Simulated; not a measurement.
**Si: a line through an energy map**

How does the energy of Si (Fd-3m, No. 227; 2 atoms in the cell) vary with equal normal strain along x and y, at amplitude of mode 4 (503 cm⁻¹) = 0.000 Å?

Computed with an electronic-structure code (DFT PBE, scalar-relativistic, plane waves, PAW, unless a step's input says otherwise).

8 further runs of the same task are left out: 8 set aside as unsound or not needed.

## 1. Starting point

Symmetry: Fd-3m, No. 227, cubic system. The conventional cell has a = 5.470 Å, b = 5.470 Å, c = 5.470 Å, α = 90.00°, β = 90.00°, γ = 90.00°. Si (site symmetry -43m) has 4 Si at 2.37 Å as nearest neighbours.

Coordinates:

```cif
data_structure
_symmetry_space_group_name_H-M 'Fd-3m:1'
_symmetry_Int_Tables_number 227
_cell_length_a 5.4698
_cell_length_b 5.4698
_cell_length_c 5.4698
_cell_angle_alpha 90.000
_cell_angle_beta 90.000
_cell_angle_gamma 90.000
_cell_volume 163.65
loop_
_atom_site_label
_atom_site_type_symbol
_atom_site_symmetry_multiplicity
_atom_site_Wyckoff_symbol
_atom_site_fract_x
_atom_site_fract_y
_atom_site_fract_z
_atom_site_occupancy
Si1 Si 8 a 0.50000 0.00000 0.50000 1
```

This cell was relaxed beforehand with the same method: volume 20.46 Å³/atom, gap on the mesh 0.62 eV.

## 2. What is varied

The energy is mapped over a normal mode and a strain (zone-centre modes of the cell shown) (x along [1 0 0], y along [0 1 0], z along [0 0 1] of the conventional cell).

The axes are (1) amplitude of mode 4 (503 cm⁻¹), largest displacement in the unstrained cell: 11 values from −0.060 Å; (2) equal normal strain along x and y: 7 values from −4.00 %.

Nothing else is relaxed (the pattern is fixed in fractional coordinates). Energies count from the relaxed high-symmetry cell. Points are written as (first, second).

The modes come from a phonon run on the reference cell, made beforehand.

The patterns, per unit of each coordinate (Å):

```csv
atom,x1,y1,z1
Si1,1.000,0.000,0.000
Si2,-1.000,0.000,0.000
```

## 3. The run at (0.000 Å, −4.00 %)

Contents of input.yaml:

```yaml
crystal:
  lattice:
    - [0.0, 2.6254859681, 2.7348812168]
    - [2.6254859681, 0.0, 2.7348812168]
    - [2.6254859681, 2.6254859681, 0.0]
  atoms:
    - { symbol: Si, position: [0.5, 0.5, 0.5] }
    - { symbol: Si, position: [0.75, 0.75, 0.75] }
basis:
  ecutwfc: 420
kpoints:
  mp_grid: { grid: [8, 8, 8] }
hamiltonian:
  xc: pbe
  pseudopotentials: { kind: paw }
scf:
  occupations: { method: gaussian, width: 0.05 }
output:
  forces: true
  stress: true
  eigenvalues: true
```

Launch:

```console
dft run input.yaml --threads 1 --pin off --max-ram 2048MiB --backend cpu --events-out ev --progress --plain --runs-dir out
```

Output, shortened:

```text
Warning: RAYON_NUM_THREADS=1 ignored (pool sized by the plan → 1); use --threads N
[...]
Pseudopotentials: kind: paw
Pseudopotential: Si, paw, valence charge 4, recommended cutoff 420 eV (normal), Si.paw
Functional definition: PBE
[...]
Crystal: 2 atoms, lattice volume = 37.704 Å³
Basis set: ecut = 420 eV, 741 PW (Γ), exchange–correlation on 54×54×50 points (8 copies of the dense FFT grid, shifted against one another)
Bands: 8, of which v1, the nominal top of the filled ones, is band 4 counted from 1 (3 counted from 0)
Symmetry: 16 space group operations
Space group: I41/amd (ITA 141), of the structure as read, at distance tolerance 3.4e-5 Å
k-points: 59 of 512
[...]
SCF iter   1: F=—  HF=-1271.521958 eV  |F-HF|=—  |Δ(HF+E_count)|=         —  Δρ=9.76e-4  dr2=3.78e-4  ethr=1.77e-3  ⟨swp⟩=6.0  Hψ=4215  notcnv=0
[...]
SCF iter   6: F=-1271.522242 eV  HF=-1271.522242 eV  |F-HF|=3.64e-12  |Δ(HF+E_count)|=  4.97e-10  Δρ=1.61e-7  dr2=1.26e-11  ethr=2.89e-12  ⟨swp⟩=1.0  Hψ=1436  notcnv=0
[...]
SCF converged after 6 iterations
Free energy (F): -1271.522242 eV
[...]
E sigma→0 (E₀):  -1271.522242 eV
Entropy (-TS):   -0.000000 eV (-0.000 meV/atom)
Fermi energy:    7.127115 eV
[...]
--- Forces (eV/Å), atoms counted from 1 ---
  atom   1  Si     0.00000000    -0.00000000     0.00000000
  atom   2  Si     0.00000000    -0.00000000     0.00000000
[...]
--- Stress (GPa, compression-positive) ---
        9.999182       0.000000       0.000000
        0.000000       9.999182      -0.000000
        0.000000       0.000000       5.803335
  P = ⅓ Tr σ = 8.6006 GPa (86.006 kbar)
--- Band table (eV; the first three rows and the last of 59) ---
  k-point 0: bands = ["-5.5037", "6.6774", "6.9893", "6.9893", "9.4273", "9.4273", "9.5669", "10.9256"]
[...]
```

Wall time 2.2 s (1 thread of Arm Neoverse N1, shared host); peak memory 0.28 GiB.

That is 94 meV from the zero.

## 4. The run at (0.000 Å, −2.67 %)

input.yaml, as its differences from that of step 3:

```diff
@@ -2,5 +2,5 @@
   lattice:
-    - [0.0, 2.6254859681, 2.7348812168]
-    - [2.6254859681, 0.0, 2.7348812168]
-    - [2.6254859681, 2.6254859681, 0.0]
+    - [0.0, 2.6618598883, 2.7348812168]
+    - [2.6618598883, 0.0, 2.7348812168]
+    - [2.6618598883, 2.6618598883, 0.0]
   atoms:
```

Launch:

```console
dft run input.yaml --threads 1 --pin off --max-ram 2048MiB --backend cpu --events-out ev --progress --plain --runs-dir out
```

Output, shortened:

```text
[...]
SCF converged after 6 iterations
Free energy (F): -1271.575566 eV
[...]
E sigma→0 (E₀):  -1271.575566 eV
Fermi energy:    6.850747 eV
[...]
--- Forces (eV/Å), atoms counted from 1 ---
  atom   1  Si    -0.00000000     0.00000000     0.00000000
  atom   2  Si    -0.00000000     0.00000000     0.00000000
[...]
--- Stress (GPa, compression-positive) ---
        6.317419       0.000000       0.000000
        0.000000       6.317419       0.000000
        0.000000       0.000000       3.589993
  P = ⅓ Tr σ = 5.4083 GPa (54.083 kbar)
--- Band table (eV; the first three rows and the last of 59) ---
  k-point 0: bands = ["-5.6095", "6.4473", "6.6480", "6.6480", "9.1248", "9.1248", "9.2198", "10.3128"]
[...]
```

Run time: 2.3 s. Hardware: 1 thread of Arm Neoverse N1, shared host; peak memory 0.28 GiB.

Energy on the map's scale: 41 meV.

## 5. Grid point (0.000 Å, −1.33 %)

input.yaml, as its differences from that of step 4:

```diff
@@ -2,5 +2,5 @@
   lattice:
-    - [0.0, 2.6618598883, 2.7348812168]
-    - [2.6618598883, 0.0, 2.7348812168]
-    - [2.6618598883, 2.6618598883, 0.0]
+    - [0.0, 2.6985072966, 2.7348812168]
+    - [2.6985072966, 0.0, 2.7348812168]
+    - [2.6985072966, 2.6985072966, 0.0]
   atoms:
```

Launch:

```console
dft run input.yaml --threads 1 --pin off --max-ram 2048MiB --backend cpu --events-out ev --progress --plain --runs-dir out
```

Output, shortened:

```text
[...]
SCF converged after 6 iterations
Free energy (F): -1271.606533 eV
[...]
E sigma→0 (E₀):  -1271.606533 eV
Fermi energy:    6.583849 eV
[...]
--- Forces (eV/Å), atoms counted from 1 ---
  atom   1  Si    -0.00000000     0.00000000     0.00000000
  atom   2  Si     0.00000000    -0.00000000     0.00000000
[...]
--- Stress (GPa, compression-positive) ---
        2.986283       0.000000       0.000000
        0.000000       2.986283       0.000000
        0.000000       0.000000       1.666319
  P = ⅓ Tr σ = 2.5463 GPa (25.463 kbar)
--- Band table (eV; the first three rows and the last of 59) ---
  k-point 0: bands = ["-5.7113", "6.2228", "6.3192", "6.3192", "8.8340", "8.8340", "8.8822", "9.7093"]
[...]
```

Wall time 2.3 s (1 thread of Arm Neoverse N1, shared host); peak memory 0.28 GiB.

That is 10 meV from the zero.

## 6. Grid point (0.000 Å, 1.33 %)

input.yaml, as its differences from that of step 5:

```diff
@@ -2,5 +2,5 @@
   lattice:
-    - [0.0, 2.6985072966, 2.7348812168]
-    - [2.6985072966, 0.0, 2.7348812168]
-    - [2.6985072966, 2.6985072966, 0.0]
+    - [0.0, 2.771255137, 2.7348812168]
+    - [2.771255137, 0.0, 2.7348812168]
+    - [2.771255137, 2.771255137, 0.0]
   atoms:
```

Launch:

```console
dft run input.yaml --threads 1 --pin off --max-ram 2048MiB --backend cpu --events-out ev --progress --plain --runs-dir out
```

Output, shortened:

```text
Warning: RAYON_NUM_THREADS=1 ignored (pool sized by the plan → 1); use --threads N
[...]
[... 3 set-up lines as earlier in the session ...]
[...]
Crystal: 2 atoms, lattice volume = 42.007 Å³
Basis set: ecut = 420 eV, 869 PW (Γ), exchange–correlation on 54×54×54 points (8 copies of the dense FFT grid, shifted against one another)
Bands: 8, of which v1, the nominal top of the filled ones, is band 4 counted from 1 (3 counted from 0)
[... 1 set-up line as earlier in the session ...]
Space group: I41/amd (ITA 141), of the structure as read, at distance tolerance 3.5e-5 Å
k-points: 59 of 512
[...]
SCF iter   1: F=—  HF=-1271.607111 eV  |F-HF|=—  |Δ(HF+E_count)|=         —  Δρ=1.45e-3  dr2=6.90e-4  ethr=1.77e-3  ⟨swp⟩=6.1  Hψ=4193  notcnv=0
[...]
SCF iter   6: F=-1271.607466 eV  HF=-1271.607466 eV  |F-HF|=1.82e-12  |Δ(HF+E_count)|=  1.30e-11  Δρ=1.36e-7  dr2=4.29e-12  ethr=1.00e-12  ⟨swp⟩=1.0  Hψ=1205  notcnv=0
[...]
SCF converged after 6 iterations
Free energy (F): -1271.607466 eV
[...]
E sigma→0 (E₀):  -1271.607466 eV
Fermi energy:    6.072411 eV
[...]
--- Forces (eV/Å), atoms counted from 1 ---
  atom   1  Si     0.00000000     0.00000000     0.00000000
  atom   2  Si     0.00000000     0.00000000     0.00000000
[...]
--- Stress (GPa, compression-positive) ---
       -2.610829       0.000000       0.000000
        0.000000      -2.610829      -0.000000
        0.000000       0.000000      -1.371439
  P = ⅓ Tr σ = -2.1977 GPa (-21.977 kbar)
--- Band table (eV; the first three rows and the last of 59) ---
  k-point 0: bands = ["-5.9004", "5.7081", "5.7081", "5.7979", "8.2454", "8.2949", "8.2949", "8.5576"]
[...]
```

Run time: 2.3 s. Hardware: 1 thread of Arm Neoverse N1, shared host; peak memory 0.28 GiB.

On the map this point reads 9 meV.

## 7. Point (0.000 Å, 2.67 %)

input.yaml, as its differences from that of step 6:

```diff
@@ -2,5 +2,5 @@
   lattice:
-    - [0.0, 2.771255137, 2.7348812168]
-    - [2.771255137, 0.0, 2.7348812168]
-    - [2.771255137, 2.771255137, 0.0]
+    - [0.0, 2.8079025453, 2.7348812168]
+    - [2.8079025453, 0.0, 2.7348812168]
+    - [2.8079025453, 2.8079025453, 0.0]
   atoms:
```

Launch:

```console
dft run input.yaml --threads 1 --pin off --max-ram 2048MiB --backend cpu --events-out ev --progress --plain --runs-dir out
```

Output, shortened:

```text
Warning: RAYON_NUM_THREADS=1 ignored (pool sized by the plan → 1); use --threads N
[...]
[... 3 set-up lines as earlier in the session ...]
[...]
Crystal: 2 atoms, lattice volume = 43.125 Å³
Basis set: ecut = 420 eV, 869 PW (Γ), exchange–correlation on 54×54×54 points (8 copies of the dense FFT grid, shifted against one another)
Bands: 8, of which v1, the nominal top of the filled ones, is band 4 counted from 1 (3 counted from 0)
[... 2 set-up lines as earlier in the session ...]
k-points: 59 of 512
[...]
SCF iter   1: F=—  HF=-1271.580562 eV  |F-HF|=—  |Δ(HF+E_count)|=         —  Δρ=1.63e-3  dr2=1.03e-3  ethr=1.77e-3  ⟨swp⟩=6.0  Hψ=4171  notcnv=0
[...]
SCF iter   6: F=-1271.580826 eV  HF=-1271.580826 eV  |F-HF|=2.27e-13  |Δ(HF+E_count)|=  2.14e-10  Δρ=2.66e-8  dr2=2.76e-13  ethr=1.00e-12  ⟨swp⟩=1.1  Hψ=1461  notcnv=0
[...]
SCF converged after 6 iterations
Free energy (F): -1271.580826 eV
[...]
E sigma→0 (E₀):  -1271.580826 eV
Fermi energy:    5.821894 eV
[...]
--- Forces (eV/Å), atoms counted from 1 ---
  atom   1  Si     0.00000000     0.00000000     0.00000000
  atom   2  Si     0.00000000     0.00000000     0.00000000
[...]
--- Stress (GPa, compression-positive) ---
       -4.970024       0.000000       0.000000
        0.000000      -4.970024       0.000000
        0.000000       0.000000      -2.566481
  P = ⅓ Tr σ = -4.1688 GPa (-41.688 kbar)
--- Band table (eV; the first three rows and the last of 59) ---
  k-point 0: bands = ["-5.9895", "5.4197", "5.4197", "5.5940", "7.9406", "8.0017", "8.0411", "8.0411"]
[...]
```

Run time: 2.4 s. Hardware: 1 thread of Arm Neoverse N1, shared host; peak memory 0.28 GiB.

That is 36 meV from the zero.

## 8. The run at (0.000 Å, 4.00 %)

input.yaml, as its differences from that of step 7:

```diff
@@ -2,5 +2,5 @@
   lattice:
-    - [0.0, 2.8079025453, 2.7348812168]
-    - [2.8079025453, 0.0, 2.7348812168]
-    - [2.8079025453, 2.8079025453, 0.0]
+    - [0.0, 2.8442764655, 2.7348812168]
+    - [2.8442764655, 0.0, 2.7348812168]
+    - [2.8442764655, 2.8442764655, 0.0]
   atoms:
```

Launch:

```console
dft run input.yaml --threads 1 --pin off --max-ram 2048MiB --backend cpu --events-out ev --progress --plain --runs-dir out
```

Output, shortened:

```text
Warning: RAYON_NUM_THREADS=1 ignored (pool sized by the plan → 1); use --threads N
[...]
[... 3 set-up lines as earlier in the session ...]
[...]
Crystal: 2 atoms, lattice volume = 44.250 Å³
Basis set: ecut = 420 eV, 877 PW (Γ), exchange–correlation on 54×54×54 points (8 copies of the dense FFT grid, shifted against one another)
Bands: 8, of which v1, the nominal top of the filled ones, is band 4 counted from 1 (3 counted from 0)
[... 2 set-up lines as earlier in the session ...]
k-points: 59 of 512
[...]
SCF iter   1: F=—  HF=-1271.538364 eV  |F-HF|=—  |Δ(HF+E_count)|=         —  Δρ=1.75e-3  dr2=1.34e-3  ethr=1.77e-3  ⟨swp⟩=6.0  Hψ=4157  notcnv=0
[...]
SCF iter   6: F=-1271.538517 eV  HF=-1271.538517 eV  |F-HF|=1.59e-12  |Δ(HF+E_count)|=  4.94e-10  Δρ=3.28e-8  dr2=3.69e-13  ethr=2.42e-12  ⟨swp⟩=1.0  Hψ=1443  notcnv=0
[...]
SCF converged after 6 iterations
Free energy (F): -1271.538517 eV
[...]
E sigma→0 (E₀):  -1271.538517 eV
Fermi energy:    5.581624 eV
[...]
--- Forces (eV/Å), atoms counted from 1 ---
  atom   1  Si    -0.00000000     0.00000000     0.00000000
  atom   2  Si    -0.00000000    -0.00000000     0.00000000
[...]
--- Stress (GPa, compression-positive) ---
       -7.037714       0.000000       0.000000
        0.000000      -7.037714       0.000000
        0.000000       0.000000      -3.563714
  P = ⅓ Tr σ = -5.8797 GPa (-58.797 kbar)
--- Band table (eV; the first three rows and the last of 59) ---
  k-point 0: bands = ["-6.0740", "5.1455", "5.1455", "5.3978", "7.4660", "7.6482", "7.7999", "7.7999"]
[...]
```

It took 2.3 s on 1 thread of Arm Neoverse N1, shared host; peak memory 0.29 GiB.

Energy on the map's scale: 78 meV.

## 9. What came out

| equal normal strain along x and y (%) | step | energy (meV) | slope (meV per %) | pressure (GPa) | band gap on the k-mesh (eV) |
| --- | --- | --- | --- | --- | --- |
| −4.00 | 3 | 94 | −49 | 8.6 | 0.28 |
| −2.67 | 4 | 41 | −31 | 5.4 | 0.41 |
| −1.33 | 5 | 10 | −15 | 2.5 | 0.53 |
| 0.00 | – | 0 | 0 | 0.0 | 0.65 |
| 1.33 | 6 | 9 | 14 | −2.2 | 0.55 |
| 2.67 | 7 | 36 | 26 | −4.2 | 0.46 |
| 4.00 | 8 | 78 | 37 | −5.9 | 0.37 |

Energies count from the relaxed high-symmetry cell. Rows without a step come from runs not printed here or follow by symmetry. Slopes come from the forces (and the stress, where the cell changes), not from differences of energies.

The lowest point of the line is at 0.00 %, 0 meV from the zero. A fit to energies and slopes at the lowest point and its two neighbours puts the minimum at 0.013 %, with a curvature of about 11 meV per %². The highest point computed, at −4.00 %, lies 94 meV above the lowest. This is one cut through a surface in two coordinates; it holds the lowest point sampled, which need not be a minimum. With the other coordinates free, the energies away from the reference would be the same or lower. 

These are semilocal Kohn-Sham gaps, which aren't the measured quantity. Such gaps usually fall short of the measured ones.
